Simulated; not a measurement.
**CuCNH₆ (singlet): geometry optimisation**

Aim: relax a generated start of CuCNH₆ (singlet) and see which bonds hold.

The runs use an electronic-structure code, Gaussian basis; RKS PBE0/def2-SVP.

## (1) Where the work starts

9 atoms, charge 0, spin multiplicity 1.

Atoms are counted from 1 here; the program's logs count them from 0.

Bond lengths: C1–Cu2 1.701 Å, C1–H4 1.075 Å, C1–H5 1.116 Å, C1–H6 1.163 Å, Cu2–N3 1.857 Å, Cu2–H4 1.836 Å, Cu2–H6 2.108 Å, Cu2–H8 2.064 Å, N3–H7 1.097 Å, N3–H8 1.000 Å, N3–H9 1.104 Å. Angles: Cu2–C1–H4 79.4°, Cu2–C1–H5 156.8°, Cu2–C1–H6 92.9°, H4–C1–H5 105.4°, H4–C1–H6 106.8°, H5–C1–H6 106.9°, C1–Cu2–N3 93.9°, C1–Cu2–H4 35.1°, C1–Cu2–H6 33.4°, C1–Cu2–H8 114.1°, N3–Cu2–H4 117.5°, N3–Cu2–H6 108.6°, N3–Cu2–H8 29.0°, H4–Cu2–H6 53.7°, H4–Cu2–H8 122.9°, H6–Cu2–H8 136.5°, Cu2–N3–H7 151.5°, Cu2–N3–H8 87.0° and more.

The start is a generated structure. Sticks and bond lists go by distance. 

## (2) Relaxation

in.yaml

```yaml
crystal:
  periodic: [false, false, false]
  atoms:
    - {symbol: C, position_ang: [-0.470600, 0.925000, -0.764400]}
    - {symbol: Cu, position_ang: [-1.001400, -0.263400, 0.330300]}
    - {symbol: N, position_ang: [0.710000, -0.904600, 0.662000]}
    - {symbol: H, position_ang: [-1.312100, 0.523700, -1.299500]}
    - {symbol: H, position_ang: [0.184600, 1.383200, -1.543300]}
    - {symbol: H, position_ang: [-0.873700, 1.795200, -0.106800]}
    - {symbol: H, position_ang: [1.763300, -1.028200, 0.383300]}
    - {symbol: H, position_ang: [0.324000, -1.824200, 0.586000]}
    - {symbol: H, position_ang: [0.764400, -0.653000, 1.735300]}
basis:
  gaussian: {orbitals: def2-SVP}
hamiltonian: {xc: pbe0}
relax: {f_tol: 0.01, max_steps: 150}
```

The run is started by

```console
dft run in.yaml --threads 1 --pin off --events-out ev --progress --plain --max-ram 24576MiB --backend cuda --devices 0, --max-vram 18GiB
```

Output, shortened:

```text
Functional definition: PBE0
  name "PBE0"
  cite "Adamo & Barone, J. Chem. Phys. 110, 6158 (1999) doi:10.1063/1.478522"
  cite "Perdew, Burke & Ernzerhof, Phys. Rev. Lett. 77, 3865 (1996) doi:10.1103/PhysRevLett.77.3865"
  parent pbe
[...]
1030 factors; integrals over basis functions are off by at most 3.2e-4 eV
[...]
mean field -47243.18503222 eV, -1736.1550273532 hartree, gradient 3.4e-5 eV, S^2 0.000000; 0 other end points of the search recorded, 0 dependent functions left out
[...]
reference -47243.18507789 eV, -1736.1550290314 hartree; 24, 24 occupied and 65, 65 virtual orbitals, 1030 factors
relax step   1: F+E_penalty+E_count = -47243.18503222 eV  Δ(F+E_penalty+E_count) = +0.000e0 eV  max|allowed force component| = 6.178e0 eV/Å  Δτ_max = 0.0000 Å  (33 SCF iters, accepted)
[...]
relax step   3: F+E_penalty+E_count = -47246.13765721 eV  Δ(F+E_penalty+E_count) = -1.156e0 eV  max|allowed force component| = 7.377e-1 eV/Å  Δτ_max = 0.1938 Å  (42 SCF iters, accepted)
[...]
relax step   5: F+E_penalty+E_count = -47247.49658098 eV  Δ(F+E_penalty+E_count) = -6.077e-1 eV  max|allowed force component| = 9.159e-1 eV/Å  Δτ_max = 0.1929 Å  (40 SCF iters, accepted)
[...]
relax step   7: F+E_penalty+E_count = -47247.89752067 eV  Δ(F+E_penalty+E_count) = -1.404e-1 eV  max|allowed force component| = 3.085e-1 eV/Å  Δτ_max = 0.2000 Å  (32 SCF iters, accepted)
[...]
relax step  11: F+E_penalty+E_count = -47248.03986091 eV  Δ(F+E_penalty+E_count) = -4.771e-5 eV  max|allowed force component| = 2.149e-3 eV/Å  Δτ_max = 0.0070 Å  (25 SCF iters, accepted)
1030 factors; integrals over basis functions are off by at most 3.3e-4 eV
[...]
mean field -47248.03986091 eV, -1736.3334390167 hartree, gradient 2.0e-5 eV, S^2 0.000000; 1 other end points of the search recorded, 0 dependent functions left out
[...]
reference -47248.03990401 eV, -1736.3334406007 hartree; 24, 24 occupied and 65, 65 virtual orbitals, 1030 factors
Total energy: -47248.03990401 eV, -1736.3334406007 hartree
Atom 0 at    -0.891697     1.336146    -1.051279 Å, force    -0.000563     0.001113    -0.001026 eV/Å
Atom 1 at    -0.001675     0.012207    -0.015505 Å, force     0.000552    -0.002149     0.001693 eV/Å
Atom 2 at     0.924294    -1.365744     1.062583 Å, force     0.001013     0.000721    -0.001434 eV/Å
Atom 3 at    -1.750632     0.915445    -1.604570 Å, force     0.000925     0.000558     0.000400 eV/Å
Atom 4 at    -0.218305     1.794085    -1.798091 Å, force    -0.001075    -0.000122     0.000704 eV/Å
Atom 5 at    -1.282224     2.155814    -0.421582 Å, force     0.000444    -0.000570    -0.000858 eV/Å
Atom 6 at     1.896248    -1.486820     0.773565 Å, force    -0.000405     0.000077    -0.000062 eV/Å
Atom 7 at     0.474928    -2.279210     0.982116 Å, force    -0.000729    -0.000517    -0.000652 eV/Å
Atom 8 at     0.937563    -1.128222     2.055663 Å, force    -0.000162     0.000890     0.001234 eV/Å
Dipole moment:     0.657731    -0.978544     0.765586 e Å
```

It took 27 s on 1 × NVIDIA H100 80GB HBM3 with 1 thread of AMD EPYC 7R13 (Zen 3), shared host; peak host memory 0.78 GiB.

Energy and force along the way:

```tsv
step	energy from step 1 (eV)	largest force component (eV/Å)
1	0.0000	6.1781
2	-1.7965	3.1509
3	-2.9526	0.7377
4	-3.7038	1.1028
5	-4.3115	0.9159
6	-4.5721	0.3965
7	-4.7125	0.3085
8	-4.8155	0.1306
9	-4.8533	0.0190
10	-4.8548	0.0075
11	-4.8548	0.0021
```

The force was under the threshold of 0.01 eV/Å already at step 10, but the program went on to step 11.

Bond lengths before and after, largest changes first:

```tsv
bond	before (Å)	after (Å)	change (Å)
C1–Cu2	1.701	1.902	+0.201
Cu2–N3	1.857	1.980	+0.122
N3–H9	1.104	1.021	-0.083
N3–H7	1.097	1.021	-0.075
C1–H6	1.163	1.105	-0.058
C1–H4	1.075	1.105	+0.030
N3–H8	1.000	1.021	+0.021
C1–H5	1.116	1.105	-0.011
```

Mulliken charges at the end point, from the report:

```tsv
atom	value (e)
C1	-0.36
Cu2	0.09
N3	-0.24
H4	0.01
H5	0.01
H6	0.01
H7	0.15
H8	0.15
H9	0.15
```

At the end: Bond lengths: C1–Cu2 1.902 Å, C1–H4 1.105 Å, C1–H5 1.105 Å, C1–H6 1.105 Å, Cu2–N3 1.980 Å, N3–H7 1.021 Å, N3–H8 1.021 Å, N3–H9 1.021 Å. Angles: Cu2–C1–H4 111.8°, Cu2–C1–H5 111.8°, Cu2–C1–H6 111.8°, H4–C1–H5 107.0°, H4–C1–H6 107.0°, H5–C1–H6 107.0°, C1–Cu2–N3 180.0°, Cu2–N3–H7 111.9°, Cu2–N3–H8 112.0°, Cu2–N3–H9 112.0°, H7–N3–H8 106.9°, H7–N3–H9 106.9°, H8–N3–H9 106.9°.

## (3) Outcome

| quantity | value |
| --- | --- |
| steps | 11 |
| energy gained | 4.855 eV |
| shift from the start (rms) | 0.699 Å |
| total energy | -47248.0399 eV |
| dipole moment | 6.75 D |

By distance, Cu2–H4, Cu2–H6, Cu2–H8 opened. C1–Cu2 went from 1.701 to 1.902 Å. No vibrations were run, so this is a stationary point, not a proven minimum, and this spin need not be the ground state's.
